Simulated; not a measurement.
# GeP2H (doublet): correlated methods under varied settings

What do other methods and options give for GeP2H (doublet) at this geometry, and how long do they take?

Method: the settings change from run to run; program: unnamed code, Gaussian basis.

36 further runs of the same task are left out: 26 that didn't finish, 10 set aside as unsound or not needed.

### 1 What is computed

The geometry is a PBE0/def2-TZVP stationary point (not a proven minimum). No spin-orbit coupling is included. The filled d shell of Ge may be among the frozen orbitals whatever the setting's name suggests; the logs give the count.

4 atoms, charge 0, spin multiplicity 2.

Atoms are counted from 1 here; the program's logs count them from 0.

Bond lengths: P1–Ge2 2.163 Å, P1–H4 1.428 Å, Ge2–P3 2.065 Å. Angles: Ge2–P1–H4 88.8°, P1–Ge2–P3 175.6°.

### 2 MP2 on UHF/6-31G*

The input, in.yaml:

```yaml
crystal:
  periodic: [false, false, false]
  atoms:
    - {symbol: P, position_ang: [0.000000, -0.410687, 1.582284]}
    - {symbol: Ge, position_ang: [-0.000002, -0.284038, -0.577259]}
    - {symbol: P, position_ang: [0.000001, -0.321401, -2.641729]}
    - {symbol: H, position_ang: [0.000002, 1.016125, 1.636704]}
basis:
  gaussian: {orbitals: "6-31G*"}
magnetization: {spin_polarized: true, initial_magnetization: 1}
correlation: {method: mp2, electrons: outside_noble_gas}
accuracy: high
```

Launch:

```console
> dft run in.yaml --threads 1 --pin off --events-out ev --progress --plain --max-ram 2393MiB
```

What it wrote:

```text
Functional definition: HF
  name "HF"
  cite "Fock, Z. Phys. 61, 126 (1930) doi:10.1007/BF01340294"
  parent pbe
  exchange = exact_x
  correlation = 0
1297 factors; integrals over basis functions are off by at most 1.6e-8 eV
mean field evaluation 1: about -75021.2852 eV, gradient 1.1e1 eV
mean field evaluation 2: about -75021.3140 eV, gradient 1.1e1 eV
mean field evaluation 4: about -75022.8045 eV, gradient 2.7e0 eV
mean field evaluation 8: about -75023.1483 eV, gradient 6.4e-1 eV
mean field evaluation 16: about -75023.2947 eV, gradient 1.4e-2 eV
mean field evaluation 32: about -75022.5900 eV, gradient 2.0e-1 eV
mean field evaluation 64: about -75022.2903 eV, gradient 4.4e-2 eV
mean field evaluation 96: about -75022.3330 eV, gradient 4.9e-1 eV
mean field evaluation 128: about -75021.1709 eV, gradient 5.7e0 eV
mean field -75023.29472545 eV, -2757.0552285448 hartree, gradient 1.6e-8 eV, S^2 1.515355; 13 other end points of the search recorded, 0 dependent functions left out
24 core orbitals not correlated: weight in the atoms' cores, before any rotation towards them, 0.998 or more for the frozen orbitals, at most 0.001 for the correlated occupied ones
reference -75023.29472545 eV, -2757.0552285448 hartree; 8, 7 occupied and 43, 44 virtual orbitals, 1297 factors
second order -6.64180640 eV of doubles, -0.00000000 eV of singles
Total energy: -75029.93653186 eV, -2757.2993104281 hartree
```

Run time: 43 s. Hardware: 1 thread of Intel Xeon at 2.50GHz, shared host; peak memory 0.28 GiB.

From the report: ⟨S²⟩ of the determinant 1.515 (pure doublet: 0.75). The determinant is far from a pure spin state, so its energy mixes those of several spin states (harmless only where they are near-degenerate, as at dissociation).

### 3 CCSD(T)/cc-pVDZ

in.yaml, as its differences from that of step 2:

```diff
@@ -8,5 +8,7 @@
 basis:
-  gaussian: {orbitals: "6-31G*"}
-magnetization: {spin_polarized: true, initial_magnetization: 1}
-correlation: {method: mp2, electrons: outside_noble_gas}
-accuracy: high
+  gaussian: {orbitals: cc-pVDZ}
+magnetization: {spin_polarized: false, initial_magnetization: 1}
+hamiltonian: {xc: {name: r2SCAN}}
+correlation: {method: ccsd_t, electrons: outside_noble_gas}
+scf: {lower_state_search: full}
+output: {forces: true}
```

Launched as before.

What it wrote, cut to the lines that bear on the results:

```text
Functional definition: r2SCAN
  name "r2SCAN"
  cite "Furness, Kaplan, Ning, Perdew & Sun, J. Phys. Chem. Lett. 11, 8208 (2020) doi:10.1021/acs.jpclett.0c02405"
  cite "Furness, Kaplan, Ning, Perdew & Sun, J. Phys. Chem. Lett. 11, 9248 (2020) doi:10.1021/acs.jpclett.0c03077"
  parent r2scan
[...]
758 factors; integrals over basis functions are off by at most 1.3e-3 eV
[...]
mean field -75107.90196782 eV, -2760.1644873529 hartree, gradient 5.2e-6 eV, S^2 0.750000; 16 other end points of the search recorded, 0 dependent functions left out
unrestricted determinant -75031.35968530 eV, -2757.3516103525 hartree, S^2 1.4705
24 core orbitals not correlated: weight in the atoms' cores, before any rotation towards them, 0.998 or more for the frozen orbitals, at most 0.001 for the correlated occupied ones
reference -75029.82191284 eV, -2757.2950982572 hartree; 8, 7 occupied and 36, 37 virtual orbitals, 758 factors
second order -9.19523883 eV of doubles, -0.53734932 eV of singles
cycle   1  -9.34224868 eV  change   -8.9e-2 eV  update   1.3e-1
[...]
cycle  20  -9.91351135 eV  change    5.7e-8 eV  update   2.0e-7
perturbative correction -0.60948733 eV, -0.0223982462 hartree
WARN: these amplitudes may be one of several solutions (largest doubles amplitude 0.11, level shift 1.01 eV)
[...]
Total energy: -75040.34491152 eV, -2757.6818113258 hartree
Atom 0 at     0.000000    -0.410687     1.582284 Å, force    -0.000001    -0.261647     1.042256 eV/Å
Atom 1 at    -0.000002    -0.284038    -0.577259 Å, force     0.000000     0.036733    -0.073003 eV/Å
Atom 2 at     0.000001    -0.321401    -2.641729 Å, force     0.000000    -0.020372    -1.055876 eV/Å
Atom 3 at     0.000002     1.016125     1.636704 Å, force     0.000000     0.245286     0.086623 eV/Å
Dipole moment:     0.000000     0.106667     0.248928 e Å
```

Run time: 1.9 min. Hardware: 1 thread of Intel Xeon at 2.50GHz, shared host; peak memory 0.27 GiB.

From the report: correlation -10.5230 eV; T1 0.033; largest double amplitude 0.11. The orbitals are Kohn-Sham ones, so correlation energy and T1 don't compare with those on Hartree-Fock orbitals. The report flags that the cluster equations may have other roots.

### 4 BCCD/cc-pVDZ

in.yaml, as its differences from that of step 3:

```diff
@@ -10,5 +10,5 @@
 magnetization: {spin_polarized: false, initial_magnetization: 1}
-hamiltonian: {xc: {name: r2SCAN}}
-correlation: {method: ccsd_t, electrons: outside_noble_gas}
-scf: {lower_state_search: full}
-output: {forces: true}
+hamiltonian: {xc: {name: PBE}}
+correlation: {method: bccd, electrons: outside_noble_gas}
+accuracy: high
+scf: {omitted_lower_state_checks: [cluster_reference]}
```

Launched as before.

What it wrote, cut to the lines that bear on the results:

```text
Functional definition: PBE
  name "PBE"
  cite "Perdew, Burke & Ernzerhof, Phys. Rev. Lett. 77, 3865 (1996) doi:10.1103/PhysRevLett.77.3865"
  parent pbe
[...]
1377 factors; integrals over basis functions are off by at most 4.4e-9 eV
[...]
mean field -75092.68228690 eV, -2759.6051743954 hartree, gradient 3.1e-8 eV, S^2 0.750000; 8 other end points of the search recorded, 0 dependent functions left out
24 core orbitals not correlated: weight in the atoms' cores, before any rotation towards them, 0.998 or more for the frozen orbitals, at most 0.001 for the correlated occupied ones
reference -75029.55903263 eV, -2757.2854375875 hartree; 8, 7 occupied and 36, 37 virtual orbitals, 1377 factors
second order -9.31468586 eV of doubles, -0.62218185 eV of singles
cycle   1  -9.57099198 eV  change   -2.4e-1 eV  update   1.2e-1
[...]
cycle  35  -10.09046705 eV  change  -3.2e-10 eV  update   1.3e-9
WARN: the results are in doubt because among natural orbitals full CI differs from the method by -0.097 eV
Total energy: -75039.64949968 eV, -2757.6562554121 hartree
In doubt: among natural orbitals full CI differs from the method by -0.097 eV
Checks for a lower state left out: cluster_reference
```

Run time: 66 s. Hardware: 1 thread of Intel Xeon at 2.50GHz, shared host; peak memory 0.32 GiB.

From the report: correlation -10.0905 eV; largest double amplitude 0.11. Mind the lines of doubt at the end of the log.

### 5 BCCD/cc-pVDZ

in.yaml, as its differences from that of step 4:

```diff
@@ -10,5 +10,4 @@
 magnetization: {spin_polarized: false, initial_magnetization: 1}
-hamiltonian: {xc: {name: PBE}}
-correlation: {method: bccd, electrons: outside_noble_gas}
-accuracy: high
-scf: {omitted_lower_state_checks: [cluster_reference]}
+hamiltonian: {xc: {name: r2SCAN}}
+correlation: {method: bccd, electrons: outside_noble_gas, diis_vectors: 4}
+scf: {lower_state_search: full}
```

Launched as before.

What it wrote, cut to the lines that bear on the results:

```text
Functional definition: r2SCAN
  name "r2SCAN"
  cite "Furness, Kaplan, Ning, Perdew & Sun, J. Phys. Chem. Lett. 11, 8208 (2020) doi:10.1021/acs.jpclett.0c02405"
  cite "Furness, Kaplan, Ning, Perdew & Sun, J. Phys. Chem. Lett. 11, 9248 (2020) doi:10.1021/acs.jpclett.0c03077"
  parent r2scan
[...]
758 factors; integrals over basis functions are off by at most 1.3e-3 eV
[...]
mean field -75107.90196782 eV, -2760.1644873529 hartree, gradient 5.2e-6 eV, S^2 0.750000; 16 other end points of the search recorded, 0 dependent functions left out
unrestricted determinant -75031.35968530 eV, -2757.3516103525 hartree, S^2 1.4705
24 core orbitals not correlated: weight in the atoms' cores, before any rotation towards them, 0.998 or more for the frozen orbitals, at most 0.001 for the correlated occupied ones
reference -75029.82191284 eV, -2757.2950982572 hartree; 8, 7 occupied and 36, 37 virtual orbitals, 758 factors
second order -9.19523883 eV of doubles, -0.53734932 eV of singles
cycle   1  -9.43988617 eV  change   -1.9e-1 eV  update   1.2e-1
[...]
cycle  19  -9.95690789 eV  change    1.7e-5 eV  update   1.4e-5
WARN: the results are in doubt because among natural orbitals full CI differs from the method by -0.096 eV
Total energy: -75039.77882073 eV, -2757.6610078730 hartree
In doubt: among natural orbitals full CI differs from the method by -0.096 eV
```

Run time: 85 s. Hardware: 1 thread of Intel Xeon at 2.50GHz, shared host; peak memory 0.25 GiB.

From the report: correlation -9.9569 eV; largest double amplitude 0.11. Mind the lines of doubt at the end of the log.

### 6 MP2 on UHF/cc-pVDZ

The input, in.yaml:

```yaml
crystal:
  periodic: [false, false, false]
  atoms:
    - {symbol: P, position_ang: [0.000000, -0.410687, 1.582284]}
    - {symbol: Ge, position_ang: [-0.000002, -0.284038, -0.577259]}
    - {symbol: P, position_ang: [0.000001, -0.321401, -2.641729]}
    - {symbol: H, position_ang: [0.000002, 1.016125, 1.636704]}
basis:
  gaussian: {orbitals: cc-pVDZ}
magnetization: {spin_polarized: true, initial_magnetization: 1}
correlation: {method: mp2, electrons: outside_noble_gas}
output: {forces: true}
```

Same command.

What it wrote, cut to the lines that bear on the results:

```text
Functional definition: HF
  name "HF"
  cite "Fock, Z. Phys. 61, 126 (1930) doi:10.1007/BF01340294"
  parent pbe
[...]
758 factors; integrals over basis functions are off by at most 1.3e-3 eV
[...]
mean field -75031.35968530 eV, -2757.3516103526 hartree, gradient 1.3e-6 eV, S^2 1.470467; 12 other end points of the search recorded, 0 dependent functions left out
24 core orbitals not correlated: weight in the atoms' cores, before any rotation towards them, 0.998 or more for the frozen orbitals, at most 0.001 for the correlated occupied ones
reference -75031.35968530 eV, -2757.3516103526 hartree; 8, 7 occupied and 36, 37 virtual orbitals, 758 factors
second order -7.20345151 eV of doubles, -0.00000000 eV of singles
[...]
Total energy: -75038.56313681 eV, -2757.6163323127 hartree
Atom 0 at     0.000000    -0.410687     1.582284 Å, force    -0.000000    -0.076717     0.114173 eV/Å
Atom 1 at    -0.000002    -0.284038    -0.577259 Å, force    -0.000000    -0.177713    -0.392072 eV/Å
Atom 2 at     0.000001    -0.321401    -2.641729 Å, force     0.000000     0.109303     0.311676 eV/Å
Atom 3 at     0.000002     1.016125     1.636704 Å, force     0.000000     0.145127    -0.033777 eV/Å
Dipole moment:     0.000000     0.140509     0.341619 e Å
```

Run time: 46 s. Hardware: 1 thread of Intel Xeon at 2.50GHz, shared host.

From the report: ⟨S²⟩ of the determinant 1.470 (pure doublet: 0.75). The determinant is far from a pure spin state, so its energy mixes those of several spin states (harmless only where they are near-degenerate, as at dissociation).

### 7 CCSD on ROHF/cc-pVDZ

in.yaml, as its differences from that of step 6:

```diff
@@ -9,4 +9,4 @@
   gaussian: {orbitals: cc-pVDZ}
-magnetization: {spin_polarized: true, initial_magnetization: 1}
-correlation: {method: mp2, electrons: outside_noble_gas}
-output: {forces: true}
+magnetization: {spin_polarized: false, initial_magnetization: 1}
+correlation: {method: ccsd, electrons: valence}
+scf: {omitted_lower_state_checks: [cluster_reference]}
```

Same command.

What it wrote, cut to the lines that bear on the results:

```text
Functional definition: HF
  name "HF"
  cite "Fock, Z. Phys. 61, 126 (1930) doi:10.1007/BF01340294"
  parent pbe
[...]
758 factors; integrals over basis functions are off by at most 1.3e-3 eV
[...]
mean field -75030.83035923 eV, -2757.3321579781 hartree, gradient 2.6e-6 eV, S^2 0.750000; 10 other end points of the search recorded, 0 dependent functions left out
19 core orbitals not correlated: weight in the atoms' cores, before any rotation towards them, 1.000 or more for the frozen orbitals, at most 0.000 for the correlated occupied ones
reference -75030.83035923 eV, -2757.3321579781 hartree; 13, 12 occupied and 36, 37 virtual orbitals, 758 factors
second order -8.56605026 eV of doubles, -0.06821419 eV of singles
cycle   1  -9.13511907 eV  change   -5.0e-1 eV  update   1.3e-1
[...]
cycle  14  -9.75507586 eV  change    6.3e-6 eV  update   2.5e-5
WARN: the results are in doubt because among natural orbitals full CI differs from the method by -0.084 eV
Total energy: -75040.58543509 eV, -2757.6906504038 hartree
In doubt: among natural orbitals full CI differs from the method by -0.084 eV
Checks for a lower state left out: cluster_reference
```

Wall time 26 s (1 thread of Intel Xeon at 2.50GHz, shared host).

From the report: correlation -9.7551 eV; T1 0.053; largest double amplitude 0.13. The program marks this result as in doubt; its last lines say why.

### 8 All runs side by side

 † marks a result that the program doubts.

```
                                 level         correlated  functions  energy (eV)     time
                     MP2 on UHF/6-31G*  outside noble gas         75  -75029.9365     43 s
CCSD(T)/cc-pVDZ (on r2SCAN orbitals) †  outside noble gas         68  -75040.3449  1.9 min
      BCCD/cc-pVDZ (on PBE orbitals) †  outside noble gas         68  -75039.6495     66 s
   BCCD/cc-pVDZ (on r2SCAN orbitals) †  outside noble gas         68  -75039.7788     85 s
                    MP2 on UHF/cc-pVDZ  outside noble gas         68  -75038.5631     46 s
                CCSD on ROHF/cc-pVDZ †            valence         68  -75040.5854     26 s
```

### 9 What came out

| quantity | value |
| --- | --- |
| runs | 6 |
| quickest | CCSD on ROHF/cc-pVDZ †, 26 s |
| slowest | CCSD(T)/cc-pVDZ (on r2SCAN orbitals) †, 1.9 min |

In words: Total energies in different bases, with other cores or another treatment of relativity can't be set against each other. CCSD(T)/cc-pVDZ (on r2SCAN orbitals) † took 4 times as long as CCSD on ROHF/cc-pVDZ †; the jobs differ in more than the method.
